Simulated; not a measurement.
**Cl₃H₃InP: Born-Oppenheimer dynamics**

What does Cl₃H₃InP do in its first 15 fs with a Nosé-Hoover thermostat, with the temperature set to 1500 K?

The runs use an electronic-structure code, Gaussian basis; BLYP/def2-SVP with D3(BJ) dispersion.

2 further runs of the same task are left out: 2 for a known fault of the program.

### Step 1. The geometry

The structure was relaxed beforehand with PBE0-D4 in a triple-zeta def2 set. In takes the def2 core potential; no spin-orbit term is included.

8 atoms, charge 0, spin multiplicity 1.

Atoms are counted from 1 here; the program's logs count them from 0.

Bond lengths: P1–In2 2.714 Å, P1–H6 1.408 Å, P1–H7 1.408 Å, P1–H8 1.408 Å, In2–Cl3 2.326 Å, In2–Cl4 2.326 Å, In2–Cl5 2.326 Å. Angles: In2–P1–H6 117.7°, In2–P1–H7 117.7°, In2–P1–H8 117.7°, H6–P1–H7 100.2°, H6–P1–H8 100.2°, H7–P1–H8 100.2°, P1–In2–Cl3 98.7°, P1–In2–Cl4 98.7°, P1–In2–Cl5 98.7°, Cl3–In2–Cl4 117.7°, Cl3–In2–Cl5 117.7°, Cl4–In2–Cl5 117.8°.

### Step 2. The run

Input file in.yaml:

```yaml
crystal:
  periodic: [false, false, false]
  atoms:
    - {symbol: P, position_ang: [-1.080401, -0.136402, 0.574912]}
    - {symbol: In, position_ang: [1.302095, 0.145475, -0.694677]}
    - {symbol: Cl, position_ang: [2.390548, -1.714392, 0.180369]}
    - {symbol: Cl, position_ang: [0.547064, 0.024119, -2.891219]}
    - {symbol: Cl, position_ang: [1.895953, 2.236517, 0.132635]}
    - {symbol: H, position_ang: [-1.504842, 0.914870, 1.409188]}
    - {symbol: H, position_ang: [-1.228445, -1.225937, 1.453747]}
    - {symbol: H, position_ang: [-2.229771, -0.301350, -0.220754]}
basis:
  gaussian: {orbitals: def2-SVP}
magnetization: {spin_polarized: true, initial_magnetization: 0}
hamiltonian: {xc: {name: BLYP}, dispersion: d3bj}
md: {timestep: 0.5 fs, n_steps: 30, ensemble: nvt_nose_hoover, temperature: 1500, initial_velocities: maxwell_boltzmann, seed: 966}
```

On the command line:

```
> dft run in.yaml --threads 4 --pin off --events-out ev --progress --plain --max-ram 10444MiB
```

Standard output:

```text
Functional definition: BLYP
  name "BLYP"
  cite "Becke, Phys. Rev. A 38, 3098 (1988) doi:10.1103/PhysRevA.38.3098"
  cite "Lee, Yang & Parr, Phys. Rev. B 37, 785 (1988) doi:10.1103/PhysRevB.37.785"
  parameter beta = 0.0042
  parameter a = 0.04918
  parameter b = 0.132
  parameter c = 0.2533
  parameter d = 0.349
  exchange = b88_x(beta = beta)
  correlation = lyp_c(a = a, b = b, c = c, d = d)
1282 factors; their error is unknown
mean field evaluation 1: about -52064.4798 eV, gradient 2.0e1 eV
mean field evaluation 2: about -52060.5010 eV, gradient 3.4e1 eV
mean field evaluation 4: about -52066.7195 eV, gradient 8.9e-1 eV
mean field evaluation 8: about -52066.6777 eV, gradient 5.8e-2 eV
mean field -52066.67772869 eV, -1913.4151144678 hartree, gradient 6.1e-5 eV, S^2 0.000000; 0 other end points of the search recorded, 0 dependent functions left out
the calculation of the forces begins
reference -52066.67812075 eV, -1913.4151288754 hartree; 45, 45 occupied and 68, 68 virtual orbitals, 1282 factors
md step     0: t =     0.00 fs  T =  1500.0 K  F+E_penalty+E_count = -52067.29754199 eV  E_kin = 1.163340 eV  conserved = -52066.13420200 eV  (26 SCF iters)
these checks for a lower state are left out or cut short: starts, cluster_reference, orbital_swaps, neighbouring_geometries, increment
1282 factors; their error is unknown
mean field evaluation 16: about -52066.7214 eV, gradient 9.5e-1 eV
mean field -52066.67854375 eV, -1913.4151444204 hartree, gradient 8.9e-5 eV, S^2 0.000000; 0 other end points of the search recorded, 0 dependent functions left out
the calculation of the forces begins
reference -52066.67893558 eV, -1913.4151588198 hartree; 45, 45 occupied and 68, 68 virtual orbitals, 1282 factors
md step     1: t =     0.50 fs  T =  1500.9 K  F+E_penalty+E_count = -52067.29811668 eV  E_kin = 1.164055 eV  conserved = -52066.13406204 eV  (26 SCF iters, 3 dispersion substeps)
these checks for a lower state are left out or cut short: starts, cluster_reference, orbital_swaps, neighbouring_geometries, increment
1282 factors; their error is unknown
mean field -52066.65613603 eV, -1913.4143209521 hartree, gradient 8.9e-5 eV, S^2 0.000000; 0 other end points of the search recorded, 0 dependent functions left out
the calculation of the forces begins
reference -52066.65652760 eV, -1913.4143353420 hartree; 45, 45 occupied and 68, 68 virtual orbitals, 1282 factors
md step     2: t =     1.00 fs  T =  1472.1 K  F+E_penalty+E_count = -52067.27542135 eV  E_kin = 1.141728 eV  conserved = -52066.13369393 eV  (26 SCF iters, 3 dispersion substeps)
[... from here on, the SCF cycles and remarks between the steps are left out ...]
md step     3: t =     1.50 fs  T =  1420.0 K  F+E_penalty+E_count = -52067.23449111 eV  E_kin = 1.101262 eV  conserved = -52066.13323068 eV  (26 SCF iters, 3 dispersion substeps)
md step     4: t =     2.00 fs  T =  1353.0 K  F+E_penalty+E_count = -52067.18207715 eV  E_kin = 1.049313 eV  conserved = -52066.13276955 eV  (26 SCF iters, 3 dispersion substeps)
md step     5: t =     2.50 fs  T =  1280.1 K  F+E_penalty+E_count = -52067.12513006 eV  E_kin = 0.992780 eV  conserved = -52066.13236434 eV  (26 SCF iters, 3 dispersion substeps)
md step     6: t =     3.00 fs  T =  1209.3 K  F+E_penalty+E_count = -52067.06989196 eV  E_kin = 0.937883 eV  conserved = -52066.13203919 eV  (26 SCF iters, 3 dispersion substeps)
md step     7: t =     3.50 fs  T =  1147.2 K  F+E_penalty+E_count = -52067.02146200 eV  E_kin = 0.889717 eV  conserved = -52066.13179819 eV  (26 SCF iters, 3 dispersion substeps)
md step     8: t =     4.00 fs  T =  1098.7 K  F+E_penalty+E_count = -52066.98366457 eV  E_kin = 0.852112 eV  conserved = -52066.13163893 eV  (28 SCF iters, 3 dispersion substeps)
md step     9: t =     4.50 fs  T =  1067.1 K  F+E_penalty+E_count = -52066.95905124 eV  E_kin = 0.827623 eV  conserved = -52066.13155679 eV  (28 SCF iters, 3 dispersion substeps)
md step    10: t =     5.00 fs  T =  1054.2 K  F+E_penalty+E_count = -52066.94894046 eV  E_kin = 0.817572 eV  conserved = -52066.13155060 eV  (28 SCF iters, 3 dispersion substeps)
md step    11: t =     5.50 fs  T =  1059.9 K  F+E_penalty+E_count = -52066.95342796 eV  E_kin = 0.822053 eV  conserved = -52066.13162245 eV  (26 SCF iters, 3 dispersion substeps)
md step    12: t =     6.00 fs  T =  1083.0 K  F+E_penalty+E_count = -52066.97135397 eV  E_kin = 0.839901 eV  conserved = -52066.13177892 eV  (26 SCF iters, 3 dispersion substeps)
md step    13: t =     6.50 fs  T =  1120.0 K  F+E_penalty+E_count = -52067.00023076 eV  E_kin = 0.868624 eV  conserved = -52066.13202591 eV  (26 SCF iters, 3 dispersion substeps)
md step    14: t =     7.00 fs  T =  1166.1 K  F+E_penalty+E_count = -52067.03618223 eV  E_kin = 0.904342 eV  conserved = -52066.13236605 eV  (26 SCF iters, 3 dispersion substeps)
md step    15: t =     7.50 fs  T =  1214.4 K  F+E_penalty+E_count = -52067.07396737 eV  E_kin = 0.941826 eV  conserved = -52066.13278947 eV  (26 SCF iters, 3 dispersion substeps)
md step    16: t =     8.00 fs  T =  1256.8 K  F+E_penalty+E_count = -52067.10721840 eV  E_kin = 0.974744 eV  conserved = -52066.13325927 eV  (26 SCF iters, 3 dispersion substeps)
md step    17: t =     8.50 fs  T =  1284.6 K  F+E_penalty+E_count = -52067.12908707 eV  E_kin = 0.996318 eV  conserved = -52066.13370116 eV  (26 SCF iters, 3 dispersion substeps)
md step    18: t =     9.00 fs  T =  1290.1 K  F+E_penalty+E_count = -52067.13348488 eV  E_kin = 1.000583 eV  conserved = -52066.13399103 eV  (28 SCF iters, 3 dispersion substeps)
md step    19: t =     9.50 fs  T =  1269.1 K  F+E_penalty+E_count = -52067.11700941 eV  E_kin = 0.984290 eV  conserved = -52066.13397198 eV  (27 SCF iters, 3 dispersion substeps)
md step    20: t =    10.00 fs  T =  1223.8 K  F+E_penalty+E_count = -52067.08125061 eV  E_kin = 0.949153 eV  conserved = -52066.13351755 eV  (28 SCF iters, 3 dispersion substeps)
md step    21: t =    10.50 fs  T =  1164.9 K  F+E_penalty+E_count = -52067.03448327 eV  E_kin = 0.903429 eV  conserved = -52066.13264186 eV  (28 SCF iters, 3 dispersion substeps)
md step    22: t =    11.00 fs  T =  1110.5 K  F+E_penalty+E_count = -52066.99112648 eV  E_kin = 0.861289 eV  conserved = -52066.13159570 eV  (28 SCF iters, 3 dispersion substeps)
md step    23: t =    11.50 fs  T =  1081.6 K  F+E_penalty+E_count = -52066.96772085 eV  E_kin = 0.838831 eV  conserved = -52066.13082292 eV  (28 SCF iters, 3 dispersion substeps)
md step    24: t =    12.00 fs  T =  1092.9 K  F+E_penalty+E_count = -52066.97623618 eV  E_kin = 0.847633 eV  conserved = -52066.13072197 eV  (27 SCF iters, 3 dispersion substeps)
md step    25: t =    12.50 fs  T =  1146.5 K  F+E_penalty+E_count = -52067.01820697 eV  E_kin = 0.889161 eV  conserved = -52066.13136777 eV  (28 SCF iters, 3 dispersion substeps)
md step    26: t =    13.00 fs  T =  1229.7 K  F+E_penalty+E_count = -52067.08364756 eV  E_kin = 0.953745 eV  conserved = -52066.13245080 eV  (28 SCF iters, 3 dispersion substeps)
md step    27: t =    13.50 fs  T =  1321.5 K  F+E_penalty+E_count = -52067.15558331 eV  E_kin = 1.024882 eV  conserved = -52066.13350085 eV  (28 SCF iters, 3 dispersion substeps)
md step    28: t =    14.00 fs  T =  1400.2 K  F+E_penalty+E_count = -52067.21705910 eV  E_kin = 1.085961 eV  conserved = -52066.13417276 eV  (28 SCF iters, 3 dispersion substeps)
md step    29: t =    14.50 fs  T =  1451.2 K  F+E_penalty+E_count = -52067.25650573 eV  E_kin = 1.125504 eV  conserved = -52066.13436877 eV  (28 SCF iters, 3 dispersion substeps)
these checks for a lower state are left out or cut short: starts, cluster_reference, orbital_swaps, neighbouring_geometries, increment
1282 factors; their error is unknown
mean field -52066.65728197 eV, -1913.4143630645 hartree, gradient 2.3e-5 eV, S^2 0.000000; 0 other end points of the search recorded, 0 dependent functions left out
the calculation of the forces begins
reference -52066.65767392 eV, -1913.4143774685 hartree; 45, 45 occupied and 68, 68 virtual orbitals, 1282 factors
1282 factors; their error is unknown
mean field evaluation 224: about -52066.6572 eV, gradient 1.0e-1 eV
mean field -52066.65728197 eV, -1913.4143630645 hartree, gradient 2.3e-5 eV, S^2 0.000000; 1 other end points of the search recorded, 0 dependent functions left out
the calculation of the forces begins
reference -52066.65767392 eV, -1913.4143774685 hartree; 45, 45 occupied and 68, 68 virtual orbitals, 1282 factors
md step    30: t =    15.00 fs  T =  1468.7 K  F+E_penalty+E_count = -52067.26953903 eV  E_kin = 1.139027 eV  conserved = -52066.13418025 eV  (28 SCF iters, 3 dispersion substeps)
Total energy: -52067.26993098 eV, -1913.4368775003 hartree
Atom 0 at    -1.212871    -0.092082     0.431938 Å, force     0.050480     0.040126    -0.261630 eV/Å
Atom 1 at     1.331749     0.136636    -0.669334 Å, force    -0.171713     0.676283     0.184011 eV/Å
Atom 2 at     2.485803    -1.696911     0.133264 Å, force     0.433022    -0.819646     0.393085 eV/Å
Atom 3 at     0.419017    -0.012529    -2.803064 Å, force    -0.289118    -0.060844    -0.908029 eV/Å
Atom 4 at     1.959817     2.253383     0.151516 Å, force     0.109032     0.352345     0.134064 eV/Å
Atom 5 at    -1.929640     0.870380     1.211326 Å, force    -0.048455    -0.089530    -0.081024 eV/Å
Atom 6 at    -1.222792    -1.189139     1.311253 Å, force    -0.115963    -0.310792     0.414479 eV/Å
Atom 7 at    -2.210586    -0.567708    -0.481503 Å, force     0.032714     0.212059     0.125044 eV/Å
Dipole moment:    -1.060834    -0.161865     0.505836 e Å
```


### Step 3. Frames and traces

One row in 2; energies are counted from the first frame:

| time (fs) | T (K) | potential (meV) | conserved (meV) | P1–H8 (Å) |
| --- | --- | --- | --- | --- |
| 0.0 | 1500 | 0.0 | 0.00 | 1.408 |
| 1.0 | 1472 | 22.1 | 0.51 | 1.469 |
| 2.0 | 1353 | 115.5 | 1.43 | 1.525 |
| 3.0 | 1209 | 227.7 | 2.16 | 1.567 |
| 4.0 | 1099 | 313.9 | 2.56 | 1.590 |
| 5.0 | 1054 | 348.6 | 2.65 | 1.592 |
| 6.0 | 1083 | 326.2 | 2.42 | 1.572 |
| 7.0 | 1166 | 261.4 | 1.84 | 1.533 |
| 8.0 | 1257 | 190.3 | 0.94 | 1.478 |
| 9.0 | 1290 | 164.1 | 0.21 | 1.414 |
| 10.0 | 1224 | 216.3 | 0.68 | 1.354 |
| 11.0 | 1111 | 306.4 | 2.61 | 1.310 |
| 12.0 | 1093 | 321.3 | 3.48 | 1.298 |
| 13.0 | 1230 | 213.9 | 1.75 | 1.321 |
| 14.0 | 1400 | 80.5 | 0.03 | 1.371 |
| 15.0 | 1469 | 28.0 | 0.02 | 1.434 |

Positions (Å) and forces (eV/Å) at 15.0 fs:

```xyz
8

P    -1.213   -0.092    0.432    0.050    0.040   -0.262
In    1.332    0.137   -0.669   -0.172    0.676    0.184
Cl    2.486   -1.697    0.133    0.433   -0.820    0.393
Cl    0.419   -0.013   -2.803   -0.289   -0.061   -0.908
Cl    1.960    2.253    0.152    0.109    0.352    0.134
H    -1.930    0.870    1.211   -0.048   -0.090   -0.081
H    -1.223   -1.189    1.311   -0.116   -0.311    0.414
H    -2.211   -0.568   -0.482    0.033    0.212    0.125
```

### Step 4. What came out

| quantity | value |
| --- | --- |
| length | 30 steps of 0.5 fs |
| temperature, first and last frame | 1500, 1469 K |
| temperature, second half | mean 1250 K, from 1082 to 1469 K |
| swing of the potential | 349 meV |
| largest change of the conserved energy | 3.48 meV |
| range of P1–H8 | 1.298 to 1.594 Å |

What this shows: The temperature starts at 1500 K and ranges from 1054 to 1501 K; in so small a system it swings widely. The conserved energy moves by 3.48 meV, 1.0 % of the potential's swing, so the step is short enough for this stretch. P1–H8 swings most, by 0.30 Å; no bond breaks. A run of 15 fs gives no averages.

Run time: a run of the calculation behind this (8 atoms in its input) took 1.8 min of wall time on 4 threads of Arm Neoverse N1. The host was shared, and the program was a development build.
